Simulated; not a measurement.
## InCu under changes of volume

One of the cells (18.641 Å³/atom); the others are scaled copies at fixed shape and fractional positions:

```xyz
4
Lattice="4.1766 0.0000 0.0000 -2.0883 3.6171 0.0000 0.0000 0.0000 4.9357" Properties=species:S:1:pos:R:3 pbc="T T T"
In    2.0883    1.2057    3.7017
In    0.0000    2.4114    1.2339
Cu    0.0000    0.0000    0.0000
Cu    0.0000    0.0000    2.4678
```

The cell comes from a database or a generator and needn't be the stable form of this composition.

- Program: an electronic-structure code
- Functional: PBEsol
- Potentials or basis: all-electron LAPW, scalar-relativistic
- Cutoff: 320 eV (chosen from the basis error)
- Basis error allowed: 0.001 eV/atom
- k mesh: 7 × 7 × 6
- Occupations: fermi-dirac, width 0.05 eV
- Spin: no spin polarisation

```tsv
volume (Å³/atom)	energy over the lowest point (meV/atom)	pressure (GPa)
17.523	7.55	3.7
17.895	?	?
18.268	0.00	-0.2
18.641	2.58	-1.9
19.014	8.73	-3.3
19.387	18.01	-4.6
19.759	30.03	-5.7
```

**Question.** What does the run at 17.895 Å³/atom give?

**Answer.** Energy over the lowest point 1.47 meV/atom; pressure 1.6 GPa.

Worked out: A Birch-Murnaghan fit of order 3 (a polynomial in V^(-2/3)) to the other rows has its minimum at 18.21 Å³/atom with B0 = V·E''(V) = 87 GPa and B' = 5.2 at fixed shape and positions, which overstates the stiffness. It gives 1.48 meV/atom at 17.895 Å³/atom, against the run's 1.47, and -dE/dV = 1.6 GPa, against 1.6.

Energies are extrapolated to zero smearing.

The runs don't all hold the same shells in valence.

Timing: 7 timed runs behind this (PBEsol single point; inputs of 4 atoms) needed 9.4 to 11 s of wall time each (median 10 s), on 2 threads of Intel Xeon 6975P-C (Granite Rapids). Launch command: `dft run input.yaml --threads 2 --pin off --max-ram 8192MiB --backend cpu --events-out ev --progress --plain --runs-dir out`. The hosts were shared with other jobs. The program was a development build.
